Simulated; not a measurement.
# AsNH (quartet): PBE, BLYP, r2SCAN, B97M-V, PBE0, B3LYP, wB97M-V, B2PLYP over vertical spin and charge gaps, def2-QZVPP, part 2 of 3

Gaussian basis; def2-QZVPP, all electrons in the functionals, frozen cores in the correlation of double hybrids and RPA. The steps go on from the part before.

## 14. B97M-V, charge 0, quartet

in.yaml reads:

```yaml
crystal:
  periodic: [false, false, false]
  atoms:
    - {symbol: N, position_ang: [0.000000, 0.032255, 1.647608]}
    - {symbol: As, position_ang: [0.000000, -0.026220, -0.302556]}
    - {symbol: H, position_ang: [0.000000, 1.500755, -0.406323]}
basis:
  gaussian: {orbitals: "def2-QZVPP.json"}
magnetization: {spin_polarized: true, initial_magnetization: 3}
hamiltonian: {xc: {name: B97M-V}}
```

The run is started by

```console
dft run in.yaml --threads 1 --pin off --events-out ev --progress --plain --max-ram 2393MiB
```

The log of the run (excerpt; [...] marks lines left out):

```text
Functional definition: B97M-V
  name "B97M-V"
  cite "Mardirossian & Head-Gordon, J. Chem. Phys. 142, 074111 (2015) doi:10.1063/1.4907719"
  cite "Becke, J. Chem. Phys. 107, 8554 (1997) doi:10.1063/1.475007"
  cite "Vydrov & Van Voorhis, J. Chem. Phys. 133, 244103 (2010) doi:10.1063/1.3521275"
  # Of w^i u^j: cxij and so on, Table III.
[...]
  gx(w, u) = cx00 + cx01*u + cx02*u^2 + (cx10 + cx11*u)*w
[...]
  gos(w, u) = cos00 + cos01*u + cos03*u^3 + cos10*w + cos32*w^3*u^2
[...]
      + integral(e_c_pw_mod_opposite_spin*gos(b97_w_opposite, b97_u_opposite)) + vv10(b, c)
724 factors; their error is unknown
[...]
mean field -62333.28529931 eV, -2290.7059837312 hartree, gradient 3.6e-5 eV, S^2 3.768646; 4 other end points of the search recorded, 0 dependent functions left out
reference -62333.28534922 eV, -2290.7059855655 hartree; 22, 19 occupied and 154, 157 virtual orbitals, 724 factors
Total energy: -62333.28534922 eV, -2290.7059855655 hartree
```

Run time: 39 s. Hardware: 1 thread of Arm Neoverse V2, shared host; peak memory 0.37 GiB.

From the report: ⟨S²⟩ of the determinant 3.769 (pure quartet: 3.75).

## 15. B97M-V, charge 0, sextet

Changes to in.yaml since step 14:

```diff
@@ -8,3 +8,3 @@
   gaussian: {orbitals: "def2-QZVPP.json"}
-magnetization: {spin_polarized: true, initial_magnetization: 3}
+magnetization: {spin_polarized: true, initial_magnetization: 5}
 hamiltonian: {xc: {name: B97M-V}}
```

Launched as before.

The log of the run (excerpt; [...] marks lines left out):

```text
Functional definition: B97M-V
  name "B97M-V"
  cite "Mardirossian & Head-Gordon, J. Chem. Phys. 142, 074111 (2015) doi:10.1063/1.4907719"
  cite "Becke, J. Chem. Phys. 107, 8554 (1997) doi:10.1063/1.475007"
  cite "Vydrov & Van Voorhis, J. Chem. Phys. 133, 244103 (2010) doi:10.1063/1.3521275"
  # Of w^i u^j: cxij and so on, Table III.
[...]
  gx(w, u) = cx00 + cx01*u + cx02*u^2 + (cx10 + cx11*u)*w
[...]
  gos(w, u) = cos00 + cos01*u + cos03*u^3 + cos10*w + cos32*w^3*u^2
[...]
      + integral(e_c_pw_mod_opposite_spin*gos(b97_w_opposite, b97_u_opposite)) + vv10(b, c)
724 factors; their error is unknown
[...]
mean field -62328.66119402 eV, -2290.5360509961 hartree, gradient 7.0e-5 eV, S^2 8.761941; 0 other end points of the search recorded, 0 dependent functions left out
reference -62328.66124438 eV, -2290.5360528470 hartree; 23, 18 occupied and 153, 158 virtual orbitals, 724 factors
Total energy: -62328.66124438 eV, -2290.5360528470 hartree
```

Run time: 18 s. Hardware: 1 thread of Arm Neoverse V2, shared host; peak memory 0.26 GiB.

From the report: ⟨S²⟩ of the determinant 8.762 (pure sextet: 8.75).

From charge 0, quartet: +446.2 kJ/mol.

## 16. B97M-V, charge 1, triplet

Changes to in.yaml since step 15:

```diff
@@ -8,3 +8,4 @@
   gaussian: {orbitals: "def2-QZVPP.json"}
-magnetization: {spin_polarized: true, initial_magnetization: 5}
+total_charge: 1
+magnetization: {spin_polarized: true, initial_magnetization: 2}
 hamiltonian: {xc: {name: B97M-V}}
```

Launched as before.

The log of the run (excerpt; [...] marks lines left out):

```text
Functional definition: B97M-V
  name "B97M-V"
  cite "Mardirossian & Head-Gordon, J. Chem. Phys. 142, 074111 (2015) doi:10.1063/1.4907719"
  cite "Becke, J. Chem. Phys. 107, 8554 (1997) doi:10.1063/1.475007"
  cite "Vydrov & Van Voorhis, J. Chem. Phys. 133, 244103 (2010) doi:10.1063/1.3521275"
  # Of w^i u^j: cxij and so on, Table III.
[...]
  gx(w, u) = cx00 + cx01*u + cx02*u^2 + (cx10 + cx11*u)*w
[...]
  gos(w, u) = cos00 + cos01*u + cos03*u^3 + cos10*w + cos32*w^3*u^2
[...]
      + integral(e_c_pw_mod_opposite_spin*gos(b97_w_opposite, b97_u_opposite)) + vv10(b, c)
724 factors; their error is unknown
[...]
mean field -62324.29032014 eV, -2290.3754243440 hartree, gradient 1.3e-5 eV, S^2 2.013933; 5 other end points of the search recorded, 0 dependent functions left out
reference -62324.29037085 eV, -2290.3754262076 hartree; 21, 19 occupied and 155, 157 virtual orbitals, 724 factors
Total energy: -62324.29037085 eV, -2290.3754262076 hartree
```

Wall time 51 s (1 thread of Arm Neoverse V2, shared host); peak memory 0.38 GiB.

From the report: ⟨S²⟩ of the determinant 2.014 (pure triplet: 2.00).

From charge 0, quartet: +867.9 kJ/mol.

## 17. B97M-V, charge 1, quintet

Changes to in.yaml since step 16:

```diff
@@ -9,3 +9,3 @@
 total_charge: 1
-magnetization: {spin_polarized: true, initial_magnetization: 2}
+magnetization: {spin_polarized: true, initial_magnetization: 4}
 hamiltonian: {xc: {name: B97M-V}}
```

Same command.

The log of the run (excerpt; [...] marks lines left out):

```text
Functional definition: B97M-V
  name "B97M-V"
  cite "Mardirossian & Head-Gordon, J. Chem. Phys. 142, 074111 (2015) doi:10.1063/1.4907719"
  cite "Becke, J. Chem. Phys. 107, 8554 (1997) doi:10.1063/1.475007"
  cite "Vydrov & Van Voorhis, J. Chem. Phys. 133, 244103 (2010) doi:10.1063/1.3521275"
  # Of w^i u^j: cxij and so on, Table III.
[...]
  gx(w, u) = cx00 + cx01*u + cx02*u^2 + (cx10 + cx11*u)*w
[...]
  gos(w, u) = cos00 + cos01*u + cos03*u^3 + cos10*w + cos32*w^3*u^2
[...]
      + integral(e_c_pw_mod_opposite_spin*gos(b97_w_opposite, b97_u_opposite)) + vv10(b, c)
724 factors; their error is unknown
[...]
mean field -62322.82837667 eV, -2290.3216989123 hartree, gradient 5.6e-5 eV, S^2 6.017341; 0 other end points of the search recorded, 0 dependent functions left out
reference -62322.82842984 eV, -2290.3217008664 hartree; 22, 18 occupied and 154, 158 virtual orbitals, 724 factors
Total energy: -62322.82842984 eV, -2290.3217008664 hartree
```

It took 17 s on 1 thread of Arm Neoverse V2, shared host; peak memory 0.26 GiB.

From the report: ⟨S²⟩ of the determinant 6.017 (pure quintet: 6.00).

From charge 0, quartet: +1008.9 kJ/mol.

## 18. PBE0, charge 0, quartet

Changes to in.yaml since step 17:

```diff
@@ -8,4 +8,4 @@
   gaussian: {orbitals: "def2-QZVPP.json"}
-total_charge: 1
-magnetization: {spin_polarized: true, initial_magnetization: 4}
-hamiltonian: {xc: {name: B97M-V}}
+magnetization: {spin_polarized: true, initial_magnetization: 3}
+hamiltonian: {xc: {name: PBE0}}
+output: {orbitals: {seedname: orbitals}}
```

Launched as before.

The log of the run (excerpt; [...] marks lines left out):

```text
Functional definition: PBE0
  name "PBE0"
  cite "Adamo & Barone, J. Chem. Phys. 110, 6158 (1999) doi:10.1063/1.478522"
  cite "Perdew, Burke & Ernzerhof, Phys. Rev. Lett. 77, 3865 (1996) doi:10.1103/PhysRevLett.77.3865"
  parent pbe
[...]
793 factors; their error is unknown
[...]
mean field -62335.79908368 eV, -2290.7983636031 hartree, gradient 4.4e-5 eV, S^2 3.763146; 1 other end points of the search recorded, 0 dependent functions left out
reference -62335.79911036 eV, -2290.7983645837 hartree; 22, 19 occupied and 154, 157 virtual orbitals, 793 factors
Total energy: -62335.79911036 eV, -2290.7983645837 hartree
```

Wall time 8 s (1 thread of Arm Neoverse V2, shared host); peak memory 0.33 GiB.

From the report: ⟨S²⟩ of the determinant 3.763 (pure quartet: 3.75).

## 19. PBE0, charge 0, sextet

Changes to in.yaml since step 18:

```diff
@@ -8,3 +8,3 @@
   gaussian: {orbitals: "def2-QZVPP.json"}
-magnetization: {spin_polarized: true, initial_magnetization: 3}
+magnetization: {spin_polarized: true, initial_magnetization: 5}
 hamiltonian: {xc: {name: PBE0}}
```

Launched as before.

The log of the run (excerpt; [...] marks lines left out):

```text
Functional definition: PBE0
  name "PBE0"
  cite "Adamo & Barone, J. Chem. Phys. 110, 6158 (1999) doi:10.1063/1.478522"
  cite "Perdew, Burke & Ernzerhof, Phys. Rev. Lett. 77, 3865 (1996) doi:10.1103/PhysRevLett.77.3865"
  parent pbe
[...]
793 factors; their error is unknown
[...]
mean field -62331.14519687 eV, -2290.6273364172 hartree, gradient 5.0e-5 eV, S^2 8.759190; 0 other end points of the search recorded, 0 dependent functions left out
reference -62331.14522294 eV, -2290.6273373755 hartree; 23, 18 occupied and 153, 158 virtual orbitals, 793 factors
Total energy: -62331.14522294 eV, -2290.6273373755 hartree
```

Run time: 7.5 s. Hardware: 1 thread of Arm Neoverse V2, shared host; peak memory 0.33 GiB.

From the report: ⟨S²⟩ of the determinant 8.759 (pure sextet: 8.75).

From charge 0, quartet: +449.0 kJ/mol.

## 20. PBE0, charge 1, triplet

Changes to in.yaml since step 19:

```diff
@@ -8,3 +8,4 @@
   gaussian: {orbitals: "def2-QZVPP.json"}
-magnetization: {spin_polarized: true, initial_magnetization: 5}
+total_charge: 1
+magnetization: {spin_polarized: true, initial_magnetization: 2}
 hamiltonian: {xc: {name: PBE0}}
```

Launched as before.

The log of the run (excerpt; [...] marks lines left out):

```text
Functional definition: PBE0
  name "PBE0"
  cite "Adamo & Barone, J. Chem. Phys. 110, 6158 (1999) doi:10.1063/1.478522"
  cite "Perdew, Burke & Ernzerhof, Phys. Rev. Lett. 77, 3865 (1996) doi:10.1103/PhysRevLett.77.3865"
  parent pbe
[...]
793 factors; their error is unknown
[...]
mean field -62326.67048954 eV, -2290.4628939561 hartree, gradient 9.3e-6 eV, S^2 2.009200; 3 other end points of the search recorded, 0 dependent functions left out
reference -62326.67051484 eV, -2290.4628948858 hartree; 21, 19 occupied and 155, 157 virtual orbitals, 793 factors
Total energy: -62326.67051484 eV, -2290.4628948858 hartree
```

Run time: 26 s. Hardware: 1 thread of Arm Neoverse V2, shared host; peak memory 0.53 GiB.

From the report: ⟨S²⟩ of the determinant 2.009 (pure triplet: 2.00).

From charge 0, quartet: +880.8 kJ/mol.

## 21. PBE0, charge 1, quintet

Changes to in.yaml since step 20:

```diff
@@ -9,3 +9,3 @@
 total_charge: 1
-magnetization: {spin_polarized: true, initial_magnetization: 2}
+magnetization: {spin_polarized: true, initial_magnetization: 4}
 hamiltonian: {xc: {name: PBE0}}
```

Launched as before.

The log of the run (excerpt; [...] marks lines left out):

```text
Functional definition: PBE0
  name "PBE0"
  cite "Adamo & Barone, J. Chem. Phys. 110, 6158 (1999) doi:10.1063/1.478522"
  cite "Perdew, Burke & Ernzerhof, Phys. Rev. Lett. 77, 3865 (1996) doi:10.1103/PhysRevLett.77.3865"
  parent pbe
[...]
793 factors; their error is unknown
[...]
mean field -62325.26551350 eV, -2290.4112620389 hartree, gradient 7.0e-5 eV, S^2 6.018390; 0 other end points of the search recorded, 0 dependent functions left out
reference -62325.26554204 eV, -2290.4112630876 hartree; 22, 18 occupied and 154, 158 virtual orbitals, 793 factors
Total energy: -62325.26554204 eV, -2290.4112630876 hartree
```

It took 7 s on 1 thread of Arm Neoverse V2, shared host; peak memory 0.33 GiB.

From the report: ⟨S²⟩ of the determinant 6.018 (pure quintet: 6.00).

From charge 0, quartet: +1016.3 kJ/mol.

## 22. B3LYP, charge 0, quartet

Changes to in.yaml since step 21:

```diff
@@ -8,5 +8,3 @@
   gaussian: {orbitals: "def2-QZVPP.json"}
-total_charge: 1
-magnetization: {spin_polarized: true, initial_magnetization: 4}
-hamiltonian: {xc: {name: PBE0}}
-output: {orbitals: {seedname: orbitals}}
+magnetization: {spin_polarized: true, initial_magnetization: 3}
+hamiltonian: {xc: {name: B3LYP}}
```

The command is unchanged.

The log of the run (excerpt; [...] marks lines left out):

```text
Functional definition: B3LYP
  name "B3LYP"
  cite "Stephens, Devlin, Chabalowski & Frisch, J. Phys. Chem. 98, 11623 (1994) doi:10.1021/j100096a001"
  cite "Becke, Phys. Rev. A 38, 3098 (1988) doi:10.1103/PhysRevA.38.3098"
  cite "Lee, Yang & Parr, Phys. Rev. B 37, 785 (1988) doi:10.1103/PhysRevB.37.785"
  cite "Vosko, Wilk & Nusair, Can. J. Phys. 58, 1200 (1980) doi:10.1139/p80-159"
[...]
766 factors; their error is unknown
[...]
mean field -62346.14972201 eV, -2291.1787425457 hartree, gradient 5.9e-5 eV, S^2 3.761227; 1 other end points of the search recorded, 0 dependent functions left out
reference -62346.14992724 eV, -2291.1787500877 hartree; 22, 19 occupied and 154, 157 virtual orbitals, 766 factors
Total energy: -62346.14992724 eV, -2291.1787500877 hartree
```

Run time: 8.5 s. Hardware: 1 thread of Arm Neoverse V2, shared host; peak memory 0.34 GiB.

From the report: ⟨S²⟩ of the determinant 3.761 (pure quartet: 3.75).

## 23. B3LYP, charge 0, sextet

Changes to in.yaml since step 22:

```diff
@@ -8,3 +8,3 @@
   gaussian: {orbitals: "def2-QZVPP.json"}
-magnetization: {spin_polarized: true, initial_magnetization: 3}
+magnetization: {spin_polarized: true, initial_magnetization: 5}
 hamiltonian: {xc: {name: B3LYP}}
```

Launched as before.

The log of the run (excerpt; [...] marks lines left out):

```text
Functional definition: B3LYP
  name "B3LYP"
  cite "Stephens, Devlin, Chabalowski & Frisch, J. Phys. Chem. 98, 11623 (1994) doi:10.1021/j100096a001"
  cite "Becke, Phys. Rev. A 38, 3098 (1988) doi:10.1103/PhysRevA.38.3098"
  cite "Lee, Yang & Parr, Phys. Rev. B 37, 785 (1988) doi:10.1103/PhysRevB.37.785"
  cite "Vosko, Wilk & Nusair, Can. J. Phys. 58, 1200 (1980) doi:10.1139/p80-159"
[...]
766 factors; their error is unknown
[...]
mean field -62341.31432651 eV, -2291.0010450386 hartree, gradient 6.0e-5 eV, S^2 8.757584; 0 other end points of the search recorded, 0 dependent functions left out
reference -62341.31451907 eV, -2291.0010521151 hartree; 23, 18 occupied and 153, 158 virtual orbitals, 766 factors
Total energy: -62341.31451907 eV, -2291.0010521151 hartree
```

It took 7.5 s on 1 thread of Arm Neoverse V2, shared host; peak memory 0.33 GiB.

From the report: ⟨S²⟩ of the determinant 8.758 (pure sextet: 8.75).

From charge 0, quartet: +466.5 kJ/mol.

## 24. B3LYP, charge 1, triplet

Changes to in.yaml since step 23:

```diff
@@ -8,3 +8,4 @@
   gaussian: {orbitals: "def2-QZVPP.json"}
-magnetization: {spin_polarized: true, initial_magnetization: 5}
+total_charge: 1
+magnetization: {spin_polarized: true, initial_magnetization: 2}
 hamiltonian: {xc: {name: B3LYP}}
```

Launched as before.

The log of the run (excerpt; [...] marks lines left out):

```text
Functional definition: B3LYP
  name "B3LYP"
  cite "Stephens, Devlin, Chabalowski & Frisch, J. Phys. Chem. 98, 11623 (1994) doi:10.1021/j100096a001"
  cite "Becke, Phys. Rev. A 38, 3098 (1988) doi:10.1103/PhysRevA.38.3098"
  cite "Lee, Yang & Parr, Phys. Rev. B 37, 785 (1988) doi:10.1103/PhysRevB.37.785"
  cite "Vosko, Wilk & Nusair, Can. J. Phys. 58, 1200 (1980) doi:10.1139/p80-159"
[...]
766 factors; their error is unknown
[...]
mean field -62337.09637294 eV, -2290.8460381039 hartree, gradient 1.2e-5 eV, S^2 2.008382; 3 other end points of the search recorded, 0 dependent functions left out
reference -62337.09656675 eV, -2290.8460452265 hartree; 21, 19 occupied and 155, 157 virtual orbitals, 766 factors
Total energy: -62337.09656675 eV, -2290.8460452265 hartree
```

It took 21 s on 1 thread of Arm Neoverse V2, shared host; peak memory 0.37 GiB.

From the report: ⟨S²⟩ of the determinant 2.008 (pure triplet: 2.00).

From charge 0, quartet: +873.5 kJ/mol.

## 25. B3LYP, charge 1, quintet

Changes to in.yaml since step 24:

```diff
@@ -9,3 +9,3 @@
 total_charge: 1
-magnetization: {spin_polarized: true, initial_magnetization: 2}
+magnetization: {spin_polarized: true, initial_magnetization: 4}
 hamiltonian: {xc: {name: B3LYP}}
```

The command is unchanged.

The log of the run (excerpt; [...] marks lines left out):

```text
Functional definition: B3LYP
  name "B3LYP"
  cite "Stephens, Devlin, Chabalowski & Frisch, J. Phys. Chem. 98, 11623 (1994) doi:10.1021/j100096a001"
  cite "Becke, Phys. Rev. A 38, 3098 (1988) doi:10.1103/PhysRevA.38.3098"
  cite "Lee, Yang & Parr, Phys. Rev. B 37, 785 (1988) doi:10.1103/PhysRevB.37.785"
  cite "Vosko, Wilk & Nusair, Can. J. Phys. 58, 1200 (1980) doi:10.1139/p80-159"
[...]
766 factors; their error is unknown
[...]
mean field -62335.49977468 eV, -2290.7873642000 hartree, gradient 5.9e-5 eV, S^2 6.014581; 0 other end points of the search recorded, 0 dependent functions left out
reference -62335.49997414 eV, -2290.7873715302 hartree; 22, 18 occupied and 154, 158 virtual orbitals, 766 factors
Total energy: -62335.49997414 eV, -2290.7873715302 hartree
```

Run time: 7.5 s. Hardware: 1 thread of Arm Neoverse V2, shared host; peak memory 0.33 GiB.

From the report: ⟨S²⟩ of the determinant 6.015 (pure quintet: 6.00).

From charge 0, quartet: +1027.6 kJ/mol.

(Part 2 of 3 ends here.)
